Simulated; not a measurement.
# C₂H₄FSi₂ radical: a spread of methods and bases

Aim: run C₂H₄FSi₂ radical under a spread of inputs, and see what each costs and gives.

The runs use an electronic-structure code, Gaussian basis; the settings change from run to run.

### 1 The geometry

An earlier PBE0-D4 in a triple-zeta def2 set relaxation fixed the geometry.

SMILES `F[SiH2]C#C[SiH2]`, 9 atoms, charge 0, spin multiplicity 2.

Atoms are counted from 1 here; the program's logs count them from 0.

Bond lengths: F1–Si2 1.596 Å, Si2–C3 1.817 Å, Si2–H6 1.479 Å, Si2–H7 1.479 Å, C3–C4 1.219 Å, C4–Si5 1.803 Å, Si5–H8 1.482 Å, Si5–H9 1.482 Å. Angles: F1–Si2–C3 109.4°, F1–Si2–H6 108.2°, F1–Si2–H7 108.2°, C3–Si2–H6 109.6°, C3–Si2–H7 109.6°, H6–Si2–H7 111.9°, Si2–C3–C4 177.6°, C3–C4–Si5 174.5°, C4–Si5–H8 111.7°, C4–Si5–H9 111.7°, H8–Si5–H9 113.2°.

### 2 B97/STO-3G

This run has restricted open-shell orbitals, high accuracy.

in.yaml reads:

```yaml
crystal:
  periodic: [false, false, false]
  atoms:
    - {symbol: F, position_ang: [0.332261, 0.940578, -2.924614]}
    - {symbol: Si, position_ang: [0.348800, 1.510991, -1.434473]}
    - {symbol: C, position_ang: [0.050485, 0.151785, -0.265885]}
    - {symbol: C, position_ang: [-0.145768, -0.726206, 0.557374]}
    - {symbol: Si, position_ang: [-0.449461, -2.134907, 1.640193]}
    - {symbol: H, position_ang: [-0.729798, 2.514986, -1.312954]}
    - {symbol: H, position_ang: [1.681165, 2.099747, -1.180806]}
    - {symbol: H, position_ang: [-1.716180, -1.983211, 2.394811]}
    - {symbol: H, position_ang: [0.716997, -2.420061, 2.509154]}
basis:
  gaussian: {orbitals: STO-3G}
magnetization: {spin_polarized: false, initial_magnetization: 1}
hamiltonian: {xc: {name: B97}}
accuracy: high
output: {forces: true}
```

On the command line:

```sh
$ dft run in.yaml --threads 4 --pin off --events-out ev --progress --plain --max-ram 10444MiB
```

The log of the run, shortened:

```text
Functional definition: B97
  name "B97"
  cite "Becke, J. Chem. Phys. 107, 8554 (1997) doi:10.1063/1.475007"
[...]
      + integral(e_c_pw_opposite_spin*poly(b97_u_opposite, cos0, cos1, cos2))
716 factors; integrals over basis functions are off by at most 1.5e-8 eV
[...]
mean field -20357.61445119 eV, -748.1285321947 hartree, gradient 6.0e-8 eV, S^2 0.750000; 0 other end points of the search recorded, 0 dependent functions left out
[...]
reference -20357.61445290 eV, -748.1285322575 hartree; 27, 26 occupied and 10, 11 virtual orbitals, 716 factors
Total energy: -20357.61445290 eV, -748.1285322575 hartree
Atom 0 at     0.332261     0.940578    -2.924614 Å, force    -0.019121    -0.733507    -1.954629 eV/Å
Atom 1 at     0.348800     1.510991    -1.434473 Å, force     0.135067     1.262769     1.498826 eV/Å
Atom 2 at     0.050485     0.151785    -0.265885 Å, force    -0.004130     0.046045     0.224062 eV/Å
Atom 3 at    -0.145768    -0.726206     0.557374 Å, force    -0.004257     0.029365     0.212037 eV/Å
Atom 4 at    -0.449461    -2.134907     1.640193 Å, force    -0.130559    -0.648741     0.296913 eV/Å
Atom 5 at    -0.729798     2.514986    -1.312954 Å, force     0.516620    -0.320307     0.114527 eV/Å
Atom 6 at     1.681165     2.099747    -1.180806 Å, force    -0.603000    -0.127774     0.053285 eV/Å
Atom 7 at    -1.716180    -1.983211     2.394811 Å, force     0.723501     0.125921    -0.191103 eV/Å
Atom 8 at     0.716997    -2.420061     2.509154 Å, force    -0.614121     0.366230    -0.253918 eV/Å
Dipole moment:    -0.015720    -0.055568     0.096820 e Å
```

It took 2.8 s on 4 threads of AMD EPYC 9R45, shared host; peak memory 0.72 GiB.

Largest force 2.088 eV/Å, dipole 0.54 D.

### 3 wB97X-V/def2-TZVP

Options: relativity set to scalar, high accuracy.

in.yaml, as its differences from that of step 2:

```diff
@@ -13,5 +13,5 @@
 basis:
-  gaussian: {orbitals: STO-3G}
-magnetization: {spin_polarized: false, initial_magnetization: 1}
-hamiltonian: {xc: {name: B97}}
+  gaussian: {orbitals: def2-TZVP}
+magnetization: {spin_polarized: true, initial_magnetization: 1}
+hamiltonian: {xc: {name: wB97X-V}, pseudopotentials: {relativity: scalar}}
 accuracy: high
```

Same command.

The log of the run, shortened:

```text
Functional definition: wB97X-V
  name "wB97X-V"
  cite "Mardirossian & Head-Gordon, Phys. Chem. Chem. Phys. 16, 9904 (2014) doi:10.1039/C3CP54374A"
  cite "Becke, J. Chem. Phys. 107, 8554 (1997) doi:10.1063/1.475007"
  cite "Vydrov & Van Voorhis, J. Chem. Phys. 133, 244103 (2010) doi:10.1063/1.3521275"
[...]
      + integral(e_c_pw_opposite_spin*poly(b97_u_opposite, cos0, cos1)) + vv10(b, c)
3283 factors; integrals over basis functions are off by at most 2.0e-8 eV
514 factors; integrals over basis functions are off by at most 2.3e-9 eV
[...]
mean field -20641.12491638 eV, -758.5473496201 hartree, gradient 8.8e-8 eV, S^2 0.759717; 0 other end points of the search recorded, 0 dependent functions left out
[...]
reference -20641.12491624 eV, -758.5473496149 hartree; 27, 26 occupied and 164, 165 virtual orbitals, 3283 factors
Total energy: -20641.12491624 eV, -758.5473496149 hartree
Relativity: scalar
Atom 0 at     0.332261     0.940578    -2.924614 Å, force    -0.003855    -0.057085    -0.107433 eV/Å
Atom 1 at     0.348800     1.510991    -1.434473 Å, force     0.048002     0.282553     0.009313 eV/Å
Atom 2 at     0.050485     0.151785    -0.265885 Å, force    -0.088657    -0.401535     0.360067 eV/Å
Atom 3 at    -0.145768    -0.726206     0.557374 Å, force     0.103395     0.473963    -0.390663 eV/Å
Atom 4 at    -0.449461    -2.134907     1.640193 Å, force    -0.059892    -0.284927     0.186149 eV/Å
Atom 5 at    -0.729798     2.514986    -1.312954 Å, force     0.047261    -0.043761    -0.006992 eV/Å
Atom 6 at     1.681165     2.099747    -1.180806 Å, force    -0.058223    -0.025882    -0.012832 eV/Å
Atom 7 at    -1.716180    -1.983211     2.394811 Å, force     0.055013     0.019501    -0.016541 eV/Å
Atom 8 at     0.716997    -2.420061     2.509154 Å, force    -0.043044     0.037172    -0.021068 eV/Å
Dipole moment:    -0.014452     0.013258     0.304589 e Å
```

Run time: 20 s. Hardware: 4 threads of AMD EPYC 9R45, shared host; peak memory 1.7 GiB.

Largest force 0.623 eV/Å, dipole 1.47 D, ⟨S²⟩ 0.760.

### 4 BHLYP/def2-mTZVP

This run has atoms shaken by 0.03 Å, a grid of angular degree 23.

in.yaml reads:

```yaml
crystal:
  periodic: [false, false, false]
  atoms:
    - {symbol: F, position_ang: [0.312140, 0.934009, -2.931909]}
    - {symbol: Si, position_ang: [0.380186, 1.550174, -1.437907]}
    - {symbol: C, position_ang: [0.075608, 0.168322, -0.256039]}
    - {symbol: C, position_ang: [-0.172349, -0.696231, 0.558312]}
    - {symbol: Si, position_ang: [-0.479524, -2.108276, 1.680770]}
    - {symbol: H, position_ang: [-0.748247, 2.540367, -1.312719]}
    - {symbol: H, position_ang: [1.687952, 2.100530, -1.132635]}
    - {symbol: H, position_ang: [-1.679517, -2.014890, 2.414645]}
    - {symbol: H, position_ang: [0.689031, -2.473304, 2.489951]}
basis:
  gaussian: {orbitals: def2-mTZVP, final_grid: {core_spheres: 8, valence_spheres: 7, degree: 23}}
magnetization: {spin_polarized: true, initial_magnetization: 1}
hamiltonian: {xc: {name: BHLYP}}
output: {forces: true}
```

Same command.

The log of the run, shortened:

```text
Functional definition: BHLYP
  name "BHLYP"
  cite "Becke, J. Chem. Phys. 98, 1372 (1993) doi:10.1063/1.464304"
  cite "Becke, Phys. Rev. A 38, 3098 (1988) doi:10.1103/PhysRevA.38.3098"
  cite "Lee, Yang & Parr, Phys. Rev. B 37, 785 (1988) doi:10.1103/PhysRevB.37.785"
[...]
1006 factors; integrals over basis functions are off by at most 9.0e-4 eV
[...]
mean field -20609.62659275 eV, -757.3898075770 hartree, gradient 7.4e-5 eV, S^2 0.762612; 0 other end points of the search recorded, 0 dependent functions left out
[...]
reference -20609.62679278 eV, -757.3898149278 hartree; 27, 26 occupied and 86, 87 virtual orbitals, 1006 factors
Total energy: -20609.62679278 eV, -757.3898149278 hartree
Atom 0 at     0.312140     0.934009    -2.931909 Å, force     0.234550     0.481944     0.763305 eV/Å
Atom 1 at     0.380186     1.550174    -1.437907 Å, force    -1.169989    -0.611896    -0.138847 eV/Å
Atom 2 at     0.075608     0.168322    -0.256039 Å, force    -0.138776    -0.030007     0.049505 eV/Å
Atom 3 at    -0.172349    -0.696231     0.558312 Å, force     0.115571     0.070722     0.099102 eV/Å
Atom 4 at    -0.479524    -2.108276     1.680770 Å, force     1.106522    -0.001688    -1.150365 eV/Å
Atom 5 at    -0.748247     2.540367    -1.312719 Å, force     0.703120    -0.426037    -0.104719 eV/Å
Atom 6 at     1.687952     2.100530    -1.132635 Å, force     0.183481     0.169447    -0.215424 eV/Å
Atom 7 at    -1.679517    -2.014890     2.414645 Å, force    -1.049302     0.223993     0.672196 eV/Å
Atom 8 at     0.689031    -2.473304     2.489951 Å, force     0.014824     0.123523     0.025248 eV/Å
Dipole moment:     0.017255     0.077573     0.357571 e Å
```

Run time: 0.75 s. Hardware: 4 threads of AMD EPYC 9R45, shared host.

Largest force 1.596 eV/Å, dipole 1.76 D, ⟨S²⟩ 0.763.

### 5 PBE0-DH/def2-mTZVP

This run has a grid of angular degree 47.

in.yaml reads:

```yaml
crystal:
  periodic: [false, false, false]
  atoms:
    - {symbol: F, position_ang: [0.332261, 0.940578, -2.924614]}
    - {symbol: Si, position_ang: [0.348800, 1.510991, -1.434473]}
    - {symbol: C, position_ang: [0.050485, 0.151785, -0.265885]}
    - {symbol: C, position_ang: [-0.145768, -0.726206, 0.557374]}
    - {symbol: Si, position_ang: [-0.449461, -2.134907, 1.640193]}
    - {symbol: H, position_ang: [-0.729798, 2.514986, -1.312954]}
    - {symbol: H, position_ang: [1.681165, 2.099747, -1.180806]}
    - {symbol: H, position_ang: [-1.716180, -1.983211, 2.394811]}
    - {symbol: H, position_ang: [0.716997, -2.420061, 2.509154]}
basis:
  gaussian: {orbitals: def2-mTZVP, final_grid: {core_spheres: 20, valence_spheres: 16, degree: 47}}
magnetization: {spin_polarized: true, initial_magnetization: 1}
hamiltonian: {xc: {name: PBE0-DH}}
output: {forces: true}
```

The command is unchanged.

The log of the run, shortened:

```text
Functional definition: PBE0-DH
  name "PBE0-DH"
  cite "Brémond & Adamo, J. Chem. Phys. 135, 024106 (2011) doi:10.1063/1.3604569"
  cite "Perdew, Burke & Ernzerhof, Phys. Rev. Lett. 77, 3865 (1996) doi:10.1103/PhysRevLett.77.3865"
[...]
1007 factors; integrals over basis functions are off by at most 9.0e-4 eV
[...]
mean field -20595.55340800 eV, -756.8726275766 hartree, gradient 9.9e-6 eV, S^2 0.766971; 0 other end points of the search recorded, 0 dependent functions left out
13 core orbitals not correlated: weight in the atoms' cores, before any rotation towards them, 1.000 or more for the frozen orbitals, at most 0.000 for the correlated occupied ones
reference -20595.55343175 eV, -756.8726284495 hartree; 14, 13 occupied and 86, 87 virtual orbitals, 1007 factors
second order -20.43512717 eV of doubles, -0.00000000 eV of singles
[...]
Total energy: -20598.10782265 eV, -756.9665005835 hartree
Atom 0 at     0.332261     0.940578    -2.924614 Å, force     0.000572    -0.013926    -0.052726 eV/Å
Atom 1 at     0.348800     1.510991    -1.434473 Å, force     0.028074     0.181646     0.058973 eV/Å
Atom 2 at     0.050485     0.151785    -0.265885 Å, force    -0.044870    -0.208353     0.161451 eV/Å
Atom 3 at    -0.145768    -0.726206     0.557374 Å, force     0.063137     0.295479    -0.218022 eV/Å
Atom 4 at    -0.449461    -2.134907     1.640193 Å, force    -0.036866    -0.161284     0.170586 eV/Å
Atom 5 at    -0.729798     2.514986    -1.312954 Å, force     0.090455    -0.078235    -0.012687 eV/Å
Atom 6 at     1.681165     2.099747    -1.180806 Å, force    -0.109579    -0.044041    -0.023767 eV/Å
Atom 7 at    -1.716180    -1.983211     2.394811 Å, force     0.087625    -0.000593    -0.038046 eV/Å
Atom 8 at     0.716997    -2.420061     2.509154 Å, force    -0.078548     0.029307    -0.045762 eV/Å
Dipole moment:    -0.019090    -0.000135     0.342400 e Å
```

Run time: 3.7 s. Hardware: 4 threads of AMD EPYC 9R45, shared host.

Largest force 0.373 eV/Å, dipole 1.65 D, ⟨S²⟩ 0.767.

### 6 SVWN5/def2-TZVPP

Options: atoms shaken by 0.03 Å, a point charge of 2.00 e beside it.

in.yaml reads:

```yaml
crystal:
  periodic: [false, false, false]
  atoms:
    - {symbol: F, position_ang: [0.335632, 1.017138, -2.944562]}
    - {symbol: Si, position_ang: [0.377315, 1.551573, -1.465944]}
    - {symbol: C, position_ang: [-0.005303, 0.149953, -0.295049]}
    - {symbol: C, position_ang: [-0.159883, -0.702817, 0.574930]}
    - {symbol: Si, position_ang: [-0.455433, -2.068412, 1.639575]}
    - {symbol: H, position_ang: [-0.723643, 2.470556, -1.323759]}
    - {symbol: H, position_ang: [1.644638, 2.030200, -1.192063]}
    - {symbol: H, position_ang: [-1.701077, -1.966147, 2.390123]}
    - {symbol: H, position_ang: [0.694410, -2.414968, 2.555988]}
basis:
  gaussian: {orbitals: def2-TZVPP, point_charges: [{charge: 2.00, position_ang: [6.273, -0.010, 0.173]}]}
magnetization: {spin_polarized: true, initial_magnetization: 1}
hamiltonian: {xc: {name: SVWN5}}
```

The command is unchanged.

The log of the run:

```text
Functional definition: SVWN5
  name "SVWN5"
  cite "Dirac, Proc. Camb. Phil. Soc. 26, 376 (1930) doi:10.1017/S0305004100016108"
  cite "Slater, Phys. Rev. 81, 385 (1951) doi:10.1103/PhysRev.81.385"
  cite "Vosko, Wilk & Nusair, Can. J. Phys. 58, 1200 (1980) doi:10.1139/p80-159"
  exchange = slater_x
  correlation = vwn5_c
1328 factors; their error is unknown
mean field evaluation 1: about -20497.0301 eV, gradient 5.4e1 eV
mean field evaluation 2: about -20370.3988 eV, gradient 1.3e2 eV
mean field evaluation 4: about -20502.8511 eV, gradient 4.0e1 eV
mean field evaluation 8: about -20512.4977 eV, gradient 3.4e-1 eV
mean field evaluation 16: about -20512.4639 eV, gradient 6.5e-4 eV
mean field -20512.46386240 eV, -753.8191430959 hartree, gradient 5.6e-5 eV, S^2 0.752671; 0 other end points of the search recorded, 0 dependent functions left out
reference -20512.46390669 eV, -753.8191447235 hartree; 27, 26 occupied and 206, 207 virtual orbitals, 1328 factors
Total energy: -20512.46390669 eV, -753.8191447235 hartree
```

Run time: 0.65 s. Hardware: 4 threads of AMD EPYC 9R45, shared host.

⟨S²⟩ 0.753.

(Part 1 of 2 ends here.)
